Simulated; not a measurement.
**Mn3SnN: one candidate structure**

Aim: relax Mn3SnN from this start, structure reported for this formula (Pm-3m, No. 221), and see where it ends.

Program: an electronic-structure code. Level of theory: DFT PBE, scalar-relativistic, plane waves, PAW. These are calculated values, not measurements.

1 further run of the same task is left out (it didn't finish).

### Step 1. The structure to begin with

Symmetry: Pm-3m, No. 221, cubic system. The conventional cell has a = 4.060 Å, b = 4.060 Å, c = 4.060 Å, α = 90.00°, β = 90.00°, γ = 90.00°. Around Mn (site symmetry 4/mmm) lie 2 N at 2.03 Å. Sn (site symmetry m-3m) is surrounded by 12 Mn at 2.87 Å. Around N (site symmetry m-3m) lie 6 Mn at 2.03 Å.

Structure file:

```cif
data_structure
_symmetry_space_group_name_H-M 'Pm-3m'
_symmetry_Int_Tables_number 221
_cell_length_a 4.0600
_cell_length_b 4.0600
_cell_length_c 4.0600
_cell_angle_alpha 90.000
_cell_angle_beta 90.000
_cell_angle_gamma 90.000
_cell_volume 66.92
loop_
_atom_site_label
_atom_site_type_symbol
_atom_site_symmetry_multiplicity
_atom_site_Wyckoff_symbol
_atom_site_fract_x
_atom_site_fract_y
_atom_site_fract_z
_atom_site_occupancy
Mn1 Mn 3 c 0.00000 0.50000 0.50000 1
Sn1 Sn 1 a 0.00000 0.00000 0.00000 1
N1 N 1 b 0.50000 0.50000 0.50000 1
```

### Step 2. A first look at the start

Input file input.yaml:

```yaml
crystal:
  lattice:
    - [4.06, 0.0, 0.0]
    - [0.0, 4.06, 0.0]
    - [0.0, 0.0, 4.06]
  atoms:
    - { symbol: Mn, position: [0.0, 0.5, 0.5], spin: 4.0 }
    - { symbol: Mn, position: [0.5, 0.0, 0.5], spin: 4.0 }
    - { symbol: Mn, position: [0.5, 0.5, 0.0], spin: 4.0 }
    - { symbol: Sn, position: [0.0, 0.0, 0.0] }
    - { symbol: "N", position: [0.5, 0.5, 0.5] }
basis:
  ecutwfc: 420
kpoints:
  mp_grid: { grid: [4, 4, 4] }
hamiltonian:
  xc: pbe
scf:
  occupations: { method: gaussian, width: 0.1 }
  lower_state_search: "off"
output:
  forces: true
  stress: true
  eigenvalues: true
  populations: true
magnetization:
  spin_polarized: true
```

Launch:

```sh
$ dft run input.yaml --threads 1 --pin off --max-ram 2560MiB --backend cpu --events-out ev --progress --plain --runs-dir out
```

Log (excerpt; [...] marks lines left out):

```text
[...]
SCF converged after 11 iterations
Magnetization: 8.6721 μB (36.3361 up, 27.6639 down)
Absolute magnetization: 9.1183 μB (∫|ρ↑−ρ↓|, with the PAW one-centre terms)
Spin contamination: 0.1758 ħ² per cell (⟨S²⟩ above its minimum at these occupations)
Per-site moments (μB) at R_I (Å): [(2.5819179494961197, 0.8373749999999999), (2.5819179494961184, 0.8373749999999999), (2.5819179494961175, 0.8373749999999999), (-0.09287283402408632, 1.1842270817921703), (-0.022108465250969846, 0.8373749999999999)]
Free energy (F): -18104.903076 eV
[...]
E sigma→0 (E₀):  -18104.882900 eV
Entropy (-TS):   -0.040353 eV (-8.071 meV/atom)
Fermi energy:    15.851824 eV
[...]
--- Forces (eV/Å), atoms counted from 1 ---
  atom   1  Mn     0.00000000     0.00000000     0.00000000
  atom   2  Mn     0.00000000    -0.00000000     0.00000000
  atom   3  Mn    -0.00000000     0.00000000     0.00000000
  atom   4  Sn    -0.00000000    -0.00000000    -0.00000000
  atom   5  N      0.00000000    -0.00000000     0.00000000
[...]
--- Stress (GPa, compression-positive) ---
       -3.841702      -0.000000       0.000000
       -0.000000      -3.841702       0.000000
        0.000000       0.000000      -3.841702
  P = ⅓ Tr σ = -3.8417 GPa (-38.417 kbar)
--- Band table (eV; the first three rows and the last of 20) ---
[...]
--- Löwdin populations: 5 sites ---
  site symbol       q [e]    m [muB]
     0     Mn     14.3619     2.9960
     1     Mn     14.3619     2.9960
     2     Mn     14.3619     2.9960
     3     Sn     14.6262    -0.2521
     4      N      5.8734    -0.0255
  spilling = 0.006478 (of n_electrons = 64.000000)
```

Run time: 5.2 s. Hardware: 1 thread of Arm Neoverse V2, shared host; peak memory 0.36 GiB.

Per atom:

```
atom  moment in the atom's sphere (μB)  Löwdin electrons
 Mn1                              2.58             14.36
 Mn2                              2.58             14.36
 Mn3                              2.58             14.36
 Sn4                             -0.09             14.63
  N5                             -0.02              5.87
```

The Löwdin counts miss 0.41 of the 64 electrons, which the atomic orbitals do not span, so they are no charges.

Read-out: pressure -3.8 GPa, largest force 0.00 eV/Å, gap on this mesh none (metal). By this gap the next run takes a mesh of 10×10×10.

### Step 3. Relaxing cell and atoms

Input file input.yaml:

```yaml
crystal:
  lattice:
    - [4.06, 0.0, 0.0]
    - [0.0, 4.06, 0.0]
    - [0.0, 0.0, 4.06]
  atoms:
    - { symbol: Mn, position: [0.0, 0.5, 0.5], spin: 2.84 }
    - { symbol: Mn, position: [0.5, 0.0, 0.5], spin: 2.84 }
    - { symbol: Mn, position: [0.5, 0.5, 0.0], spin: 2.84 }
    - { symbol: Sn, position: [0.0, 0.0, 0.0] }
    - { symbol: "N", position: [0.5, 0.5, 0.5] }
basis:
  ecutwfc: 420
kpoints:
  mp_grid: { grid: [10, 10, 10] }
hamiltonian:
  xc: pbe
scf:
  occupations: { method: gaussian, width: 0.1 }
output:
  forces: true
  stress: true
  eigenvalues: true
  populations: true
magnetization:
  spin_polarized: true
relax:
  adjacent_minimum: "off"
  f_tol: 0.01
  max_steps: 80
  cell: { stress_tol: 0.05 }
```

Launch:

```sh
$ dft run input.yaml --threads 1 --pin off --max-ram 2560MiB --backend cpu --events-out ev --progress --plain --runs-dir out
```

Log:

```text
Warning: RAYON_NUM_THREADS=1 ignored (pool sized by the plan → 1); use --threads N
Engine: dft, aarch64-unknown-linux-gnu
Pseudopotentials: kind: paw
Pseudopotential: Mn, paw, valence charge 15, recommended cutoff 420 eV (normal), Mn.paw
Pseudopotential: Sn, paw, valence charge 14, recommended cutoff 420 eV (normal), Sn.paw
Pseudopotential: N, paw, valence charge 5, recommended cutoff 420 eV (normal), N.paw
Functional definition: PBE
  parameter kappa = 0.804
  parameter beta = 0.06672455060314922
  exchange = pbe_x(kappa = kappa, mu = beta*pi^2/3)
  correlation = pbe_c(beta = beta)
Crystal: 5 atoms, lattice volume = 66.923 Å³
Basis set: ecut = 420 eV, 1357 PW (Γ), exchange–correlation on 60×60×60 points (8 copies of the dense FFT grid, shifted against one another)
Bands: 44, of which v1, the nominal top of the filled ones, is band 32 counted from 1 (31 counted from 0)
Symmetry: 48 space group operations
Space group: Pm-3m (ITA 221), of the structure as read, at distance tolerance 4.1e-5 Å
Magnetic group: BNS 221.92 (UNI 1594), of the structure as read, at distance tolerance 4.1e-5 Å
k-points: 56 of 1000
Non-local potential: Mn, projectors of the file, l = 0: 3, l = 1: 2, l = 2: 3, l = 3: 1
Non-local potential: Sn, projectors of the file, l = 0: 2, l = 1: 2, l = 2: 2, l = 3: 2
Non-local potential: N, projectors of the file, l = 0: 2, l = 1: 2, l = 2: 1
PAW form: soft (Blöchl's): semilocal exchange-correlation on the pseudo side does not see the compensation charge
PAW one-centre angular grid: Mn, 590 points (default); XC on 64 Gauss nodes
PAW one-centre angular grid: Sn, 590 points (default); XC on 64 Gauss nodes
PAW one-centre angular grid: N, 110 points (default); XC on 64 Gauss nodes
Initial density: superposition of atomic densities (chi_scale 0.1, normalization cell, long waves kept (reshape's long-wave potential 0.01 eV rms))
Starting moments: Σ|m| = 8.52 μB on 3 of 5 sites
Initial wavefunctions: pseudopotential atomic-orbital guess
Functional: x = pbe(κ = 0.804, μ = 0.2195149727645171), c = pbe(β = 0.06672455060314922)
iter 1 solved again at ethr=1.56e-3 eV; its pass at ethr=3.10e-3 eV (dr2=9.96e-1 eV) is discarded
SCF iter   1: F=—  HF=-18101.804765 eV  |F-HF|=—  |Δ(HF+E_count)|=         —  Δρ=4.33e-2 (↑4.33e-2 ↓1.76e-2)  dr2=1.00e0  dr2_m=3.84e-1  M=8.208 μB ∫|m|=8.620 μB  β_m=0.30  ethr=1.56e-3  ⟨swp⟩=1.0  Hψ=22495  notcnv=0
Mixer restart at iter 1: flushing history
preconditioner: auto → Kerker (q_TF=auto, 2.708 Å⁻¹)  [metal: Δε(μ)=0.004 eV  Ē_g=11.351 eV  σ=0.100 eV  W_gap=0.02  n_scr=26 (ndim 8)  ℏωp=28.7 eV  f_vac=0.000  D(μ)=8.29/eV (n_scr^D=122)]
spin=Collinear: Kerker preconditioning applied to the charge; magnetization (m = ρ↑ − ρ↓) channel mixes plain (no charge-response kernel on spin).
SCF iter   2: F=—  HF=-18103.013827 eV  |F-HF|=—  |Δ(HF+E_count)|=    1.21e0  Δρ=3.39e-2 (↑3.39e-2 ↓1.25e-2)  dr2=8.78e-1  dr2_m=2.01e-1  M=8.213 μB ∫|m|=8.670 μB  β_m=0.65  ethr=1.56e-3  ⟨swp⟩=2.1  Hψ=6169  notcnv=0  defer=2
SCF iter   3: F=—  HF=-18104.993446 eV  |F-HF|=—  |Δ(HF+E_count)|=    1.98e0  Δρ=9.22e-3 (↑9.22e-3 ↓5.49e-3)  dr2=1.47e-1  dr2_m=5.78e-3  M=8.147 μB ∫|m|=8.722 μB  β_m=0.67  ethr=1.37e-3  ⟨swp⟩=3.1  Hψ=10466  notcnv=0  defer=298
SCF iter   4: F=—  HF=-18104.938270 eV  |F-HF|=—  |Δ(HF+E_count)|=         —  Δρ=6.61e-3 (↑6.61e-3 ↓3.14e-3)  dr2=1.12e-1  dr2_m=3.31e-3  M=8.222 μB ∫|m|=8.800 μB  β_m=0.67  ethr=2.30e-4  ⟨swp⟩=2.4  Hψ=9461  notcnv=0  defer=326
Mixer restart at iter 4: flushing history
SCF iter   5: F=—  HF=-18104.919919 eV  |F-HF|=—  |Δ(HF+E_count)|=   1.84e-2  Δρ=4.72e-3 (↑4.72e-3 ↓2.46e-3)  dr2=2.76e-2  dr2_m=1.33e-3  M=8.173 μB ∫|m|=8.749 μB  β_m=0.63  ethr=1.75e-4  ⟨swp⟩=2.2  Hψ=7277  notcnv=0  defer=326
SCF iter   6: F=—  HF=-18104.914804 eV  |F-HF|=—  |Δ(HF+E_count)|=   5.11e-3  Δρ=1.43e-3 (↑1.43e-3 ↓1.29e-3)  dr2=9.49e-3  dr2_m=3.45e-4  M=8.216 μB ∫|m|=8.792 μB  β_m=0.74  ethr=4.31e-5  ⟨swp⟩=2.2  Hψ=7694  notcnv=0  defer=326
SCF iter   7: F=—  HF=-18104.914144 eV  |F-HF|=—  |Δ(HF+E_count)|=   6.60e-4  Δρ=1.04e-3 (↑5.98e-4 ↓1.04e-3)  dr2=1.29e-3  dr2_m=2.69e-4  M=8.244 μB ∫|m|=8.816 μB  β_m=0.87  ethr=1.48e-5  ⟨swp⟩=1.3  Hψ=5344  notcnv=0  defer=326
SCF iter   8: F=—  HF=-18104.914621 eV  |F-HF|=—  |Δ(HF+E_count)|=   4.77e-4  Δρ=1.21e-3 (↑1.21e-3 ↓3.82e-4)  dr2=1.61e-3  dr2_m=1.31e-4  M=8.277 μB ∫|m|=8.849 μB  β_m=0.86  ethr=2.02e-6  ⟨swp⟩=2.2  Hψ=8358  notcnv=0  defer=326
SCF iter   9: F=—  HF=-18104.914177 eV  |F-HF|=—  |Δ(HF+E_count)|=   4.44e-4  Δρ=1.80e-4 (↑1.80e-4 ↓5.00e-5)  dr2=2.70e-5  dr2_m=4.39e-6  M=8.278 μB ∫|m|=8.848 μB  β_m=0.93  ethr=2.02e-6  ⟨swp⟩=2.1  Hψ=6347  notcnv=0  defer=326
SCF iter  10: F=—  HF=-18104.914108 eV  |F-HF|=—  |Δ(HF+E_count)|=   6.85e-5  Δρ=1.40e-5 (↑8.52e-6 ↓1.40e-5)  dr2=2.06e-7  dr2_m=2.25e-8  M=8.278 μB ∫|m|=8.849 μB  β_m=0.90  ethr=4.21e-8  ⟨swp⟩=2.0  Hψ=6432  notcnv=0  defer=326
SCF iter  11: F=—  HF=-18104.914109 eV  |F-HF|=—  |Δ(HF+E_count)|=   9.76e-8  Δρ=5.27e-6 (↑5.27e-6 ↓4.54e-6)  dr2=3.50e-8  dr2_m=6.01e-9  M=8.279 μB ∫|m|=8.849 μB  β_m=0.95  ethr=3.21e-10  ⟨swp⟩=2.1  Hψ=7122  notcnv=0  defer=326
SCF iter  12: F=-18104.914109 eV  HF=-18104.914109 eV  |F-HF|=6.50e-9  |Δ(HF+E_count)|=   3.50e-9  Δρ=2.70e-6 (↑2.38e-6 ↓2.70e-6)  dr2=9.50e-9  dr2_m=1.25e-9  M=8.279 μB ∫|m|=8.849 μB  ethr=5.47e-11  ⟨swp⟩=7.6  Hψ=19012  notcnv=0
SCF 1 converged in 12 iterations: F = -18104.914109 eV  dr2 = 9.50e-9
relax step   1: F+E_penalty+E_count = -18104.91410853 eV  Δ(F+E_penalty+E_count) = +0.000e0 eV  max|allowed force component| = 4.880e-29 eV/Å  Δτ_max = 0.0000 Å  P = -6.073 GPa  Ω = 66.923 Å³  (12 SCF iters, dr2 threshold 1.00e-7 eV, accepted)
[... from here on, the SCF cycles and remarks between the steps are left out ...]
relax step   2: F+E_penalty+E_count = -18104.99742421 eV  Δ(F+E_penalty+E_count) = -8.332e-2 eV  max|allowed force component| = 2.254e-29 eV/Å  Δτ_max = 0.0000 Å  P = -5.989 GPa  Ω = 64.646 Å³  energy of the carried Pulay correction = +2.913e-3 eV  (10 SCF iters, dr2 threshold 5.00e-7 eV, accepted)
relax step   3: F+E_penalty+E_count = -18105.29162468 eV  Δ(F+E_penalty+E_count) = -2.942e-1 eV  max|allowed force component| = 1.893e-29 eV/Å  Δτ_max = 0.0000 Å  P = +9.980 GPa  Ω = 55.546 Å³  energy of the carried Pulay correction = +1.563e-2 eV  (10 SCF iters, dr2 threshold 5.00e-7 eV, accepted)
relax step   4: F+E_penalty+E_count = -18105.27045996 eV  Δ(F+E_penalty+E_count) = +2.116e-2 eV  max|allowed force component| = 1.396e-29 eV/Å  Δτ_max = 0.0000 Å  P = -9.025 GPa  Ω = 60.904 Å³  energy of the carried Pulay correction = +7.923e-3 eV  (9 SCF iters, dr2 threshold 5.00e-7 eV, rejected (line search))
relax step   5: F+E_penalty+E_count = -18105.33889441 eV  Δ(F+E_penalty+E_count) = -4.727e-2 eV  max|allowed force component| = 9.519e-30 eV/Å  Δτ_max = 0.0000 Å  P = +5.474 GPa  Ω = 56.563 Å³  energy of the carried Pulay correction = +1.412e-2 eV  (13 SCF iters, accepted)
relax step   6: F+E_penalty+E_count = -18105.35949105 eV  Δ(F+E_penalty+E_count) = -2.060e-2 eV  max|allowed force component| = 4.733e-29 eV/Å  Δτ_max = 0.0000 Å  P = -0.776 GPa  Ω = 58.201 Å³  energy of the carried Pulay correction = +1.173e-2 eV  (9 SCF iters, dr2 threshold 5.00e-7 eV, accepted)
relax step   7: F+E_penalty+E_count = -18105.36036521 eV  Δ(F+E_penalty+E_count) = -8.742e-4 eV  max|allowed force component| = 1.856e-29 eV/Å  Δτ_max = 0.0000 Å  P = +0.035 GPa  Ω = 57.969 Å³  energy of the carried Pulay correction = +1.206e-2 eV  (8 SCF iters, dr2 threshold 5.00e-7 eV, accepted)
relax step   8: F+E_penalty+E_count = -18105.35296713 eV  Δ(F+E_penalty+E_count) = +7.398e-3 eV  max|allowed force component| = 1.704e-29 eV/Å  Δτ_max = 0.0000 Å  P = -0.109 GPa  Ω = 57.969 Å³  stress off target by 1.09e-1 GPa  SCF on the basis re-selected at this cell (its energy is not comparable with the rows above)  (12 SCF iters)
relax step   9: F+E_penalty+E_count = -18105.35302056 eV  Δ(F+E_penalty+E_count) = -5.343e-5 eV  max|allowed force component| = 3.355e-29 eV/Å  Δτ_max = 0.0000 Å  P = -0.002 GPa  Ω = 57.939 Å³  energy of the carried Pulay correction = +4.311e-5 eV  (7 SCF iters, dr2 threshold 2.95e-8 eV, accepted)
relax step  10: F+E_penalty+E_count = -18105.35297101 eV  Δ(F+E_penalty+E_count) = +4.956e-5 eV  max|allowed force component| = 9.782e-30 eV/Å  Δτ_max = 0.0000 Å  P = -0.002 GPa  Ω = 57.939 Å³  stress off target by 2.41e-3 GPa  SCF on the basis re-selected at this cell (its energy is not comparable with the rows above)  (8 SCF iters)
basis re-selected at this cell: Δ(F+E_penalty+E_count) = +4.956e-5 eV, ΔP = -0.000 GPa vs the last step (what re-selecting the basis moved, of the pressure what is left beyond the Pulay correction that the steps carried, after the strain that the cell walked since its last selection, with what the two solves' SCF thresholds leave and, on support functions, any second-order correction that the steps lacked; it is no measure of the basis error at this ecutwfc). This SCF's stress stands 2.41e-3 GPa from its target on what of the cell is left free (relax.cell.stress_tol is 5.00e-2 GPa) and its largest allowed force component is 9.78e-30 eV/Å (relax.f_tol is 1.00e-2 eV/Å): within both
an SCF from ferrimagnetic starting moments (-2.84, 2.84, 2.84, 0.00, 0.00 Bohr magnetons, atom by atom) was not made, so that it is not known whether that order lies lower: the deck asks for what bars it, or types moments that do (magnetization.spin_polarized, in the input reference, names some of the keys), or the run goes by scf.lower_state_search: light, the default, which as a rule tries one only behind a close that has lost an order of both signs, or on which an open d or half-filled 4f shell of a PAW file has lost a moment that was set nearer to Hund's than to what is left; or, under a Hubbard U, one that names an f shell that the input leaves bare beside given moments, or a larger moment for a shell of low spin that is given one. standard, with a start from the atoms, tries one behind each close (in a relaxation, ahead of its steps or at their end). To set out from that order, type those moments (crystal.atoms[].spin; where shells were raised to Hund's moment, beside crystal.symmetry.detect: false) under scf.lower_state_search: light. The bands of the close that named these starting moments, or of the one ahead of a search that led to it (under cold or Methfessel-Paxton smearing those of the Gaussian ahead of it) read a cost of +96.45 meV for the turn to them, carried on from a small turn (+96.45 by the pairs of d shells alone)
SCF converged after 8 iterations
Magnetization: 2.8645 μB (33.4323 up, 30.5677 down)
Absolute magnetization: 3.3466 μB (∫|ρ↑−ρ↓|, with the PAW one-centre terms)
Spin contamination: 0.0498 ħ² per cell (⟨S²⟩ above its minimum at these occupations)
Per-site moments (μB) at R_I (Å): [(0.9024949452144733, 0.7980884685678088), (0.9024949452144739, 0.7980884685678088), (0.9024949452144743, 0.7980884685678088), (-0.08172475913054687, 1.1286675362221685), (-0.0836760681178552, 0.7980884685678088)]
Free energy (F): -18105.352971 eV
Harris-Foulkes:  -18105.352971 eV  (|F-HF|=3.64e-12)
Internal energy: -18105.332727 eV  (E = F + TS)
E sigma→0 (E₀):  -18105.342849 eV
Entropy (-TS):   -0.020244 eV (-4.049 meV/atom)
Fermi energy:    18.587376 eV
--- Per-component energies (eV) ---
  E_band       = -506.337265
  E_kinetic    = 1251.623867
  E_local      = -5978.416965  (includes V_loc(G=0)·N_el)
  E_nonlocal   = 737.262589
  E_hartree    = 2689.541461
  E_xc         = -787.990464
  E_vxc        = -615.612645  (∫ρ·V_xc dr)
  E_paw        = -8169.055887  (= ΣΔE_a)
  E_vpaw       = -1280.277235  (= ΣTr[D̂ρ^β])
  E_aug_tail   = 0.000071  (compensation charges beyond the density's cutoff)
  E_ewald      = -7848.297398
  E_smearing   = -0.020244  (= −TS)
  E_closure    = -0.000000  (closes the sum)
  Σ components = -18105.352971   (vs F -18105.352971, Δ=0.00e0)
--- Forces (eV/Å), atoms counted from 1 ---
  atom   1  Mn     0.00000000     0.00000000     0.00000000
  atom   2  Mn     0.00000000    -0.00000000    -0.00000000
  atom   3  Mn     0.00000000    -0.00000000     0.00000000
  atom   4  Sn     0.00000000     0.00000000     0.00000000
  atom   5  N      0.00000000    -0.00000000     0.00000000
  max |Σ_I F_I| component: 1.95e-29 eV/Å
--- Stress (GPa, compression-positive) ---
       -0.002414       0.000000      -0.000000
        0.000000      -0.002414      -0.000000
       -0.000000      -0.000000      -0.002414
  P = ⅓ Tr σ = -0.0024 GPa (-0.024 kbar)
--- Band table (eV; the first three rows and the last of 112) ---
  k-point 0 ↑: bands = ["-61.3540", "-61.3047", "-61.3047", "-30.2639", "-30.2639", "-30.2639", "-30.0569", "-30.0569", "-30.0569", "-30.0268", "-30.0268", "-30.0268", "-3.1405", "-3.1405", "-3.1221", "-3.1221", "-3.1221", "0.9704", "8.0763", "13.2370", "13.2370", "13.2370", "15.0996", "15.0996", "15.0996", "15.2775", "15.2775", "17.3142", "17.3142", "17.3142", "17.8303", "17.8303", "18.9100", "18.9100", "18.9100", "18.9534", "19.3946", "19.3946", "19.3946", "20.6246", "24.6944", "24.6944", "26.1957", "28.8516"]
[... 3 lines left out ...]
--- Relaxed structure (8 steps of the walk, 7 accepted, 2 SCFs on fresh bases) ---
  F+E_penalty+E_count = -18105.35297101 eV   max|allowed force component| = 9.782e-30 eV/Å   (the final SCF, on the basis selected at the relaxed cell)
  cell:  # Å, volume = 57.9390 Å³
    - [3.869519847601497, 4.453712996395483e-34, 2.3131221102900863e-33]
    - [1.8858064038791682e-34, 3.869519847601497, 0.0]
    - [2.3131221102900863e-33, 0.0, 3.869519847601497]
  atoms:
    - { symbol: Mn, position: [1.4329835900440453e-36, 0.5, 0.5] }
    - { symbol: Mn, position: [0.5, 5.682521129457889e-37, 0.5] }
    - { symbol: Mn, position: [0.5, 0.5, 2.2235952238197567e-37] }
    - { symbol: Sn, position: [-4.9907359493097725e-36, -5.435454996833552e-37, 9.882645420025994e-38] }
    - { symbol: N, position: [0.5, 0.5, 0.5] }
--- Löwdin populations: 5 sites ---
  site symbol       q [e]    m [muB]
     0     Mn     14.5576     1.0635
     1     Mn     14.5576     1.0635
     2     Mn     14.5576     1.0635
     3     Sn     14.2789    -0.2110
     4      N      5.6402    -0.1043
  spilling = 0.006375 (of n_electrons = 64.000000)
```

It took 3.9 min on 1 thread of Arm Neoverse V2, shared host; peak memory 0.55 GiB.

Relaxation path:

```
step  energy from step 1 (eV/cell)  largest force component (eV/Å)  pressure (GPa)  volume (Å³)
   1                        0.0000                          0.0000           -6.07        66.92
   2                       -0.0833                          0.0000           -5.99        64.65
   3                       -0.3775                          0.0000            9.98        55.55
   4                       -0.3564                          0.0000           -9.02        60.90
   5                       -0.4248                          0.0000            5.47        56.56
   6                       -0.4454                          0.0000           -0.78        58.20
   7                       -0.4463                          0.0000            0.04        57.97
   8                       -0.4389                          0.0000           -0.11        57.97
   9                       -0.4389                          0.0000            0.00        57.94
  10                       -0.4389                          0.0000            0.00        57.94
```

Step 1 is the start. Steps 8, 10 each repeat the geometry before them on a plane-wave basis chosen anew, so the energy can jump there without any move. Step 4 was tried and not accepted.

|  | before | after | change |
| --- | --- | --- | --- |
| a (Å) | 4.060 | 3.870 | -4.7 % |
| b (Å) | 4.060 | 3.870 | -4.7 % |
| c (Å) | 4.060 | 3.870 | -4.7 % |
| volume (Å³/atom) | 13.38 | 11.59 | -13.4 % |
| shortest distance (Å) | 2.030 | 1.935 | -4.7 % |
| space group (0.01 Å) | Pm-3m | Pm-3m | same |

The run keeps the 48 symmetry operations of the start, so it could not have lowered the symmetry.

By site:

```
atom  moment in the atom's sphere (μB)  Löwdin electrons
 Mn1                              0.90             14.56
 Mn2                              0.90             14.56
 Mn3                              0.90             14.56
 Sn4                             -0.08             14.28
  N5                             -0.08              5.64
```

The Löwdin counts miss 0.41 of the 64 electrons, which the atomic orbitals do not span, so they are no charges.

(Part 1 of 2 ends here.)
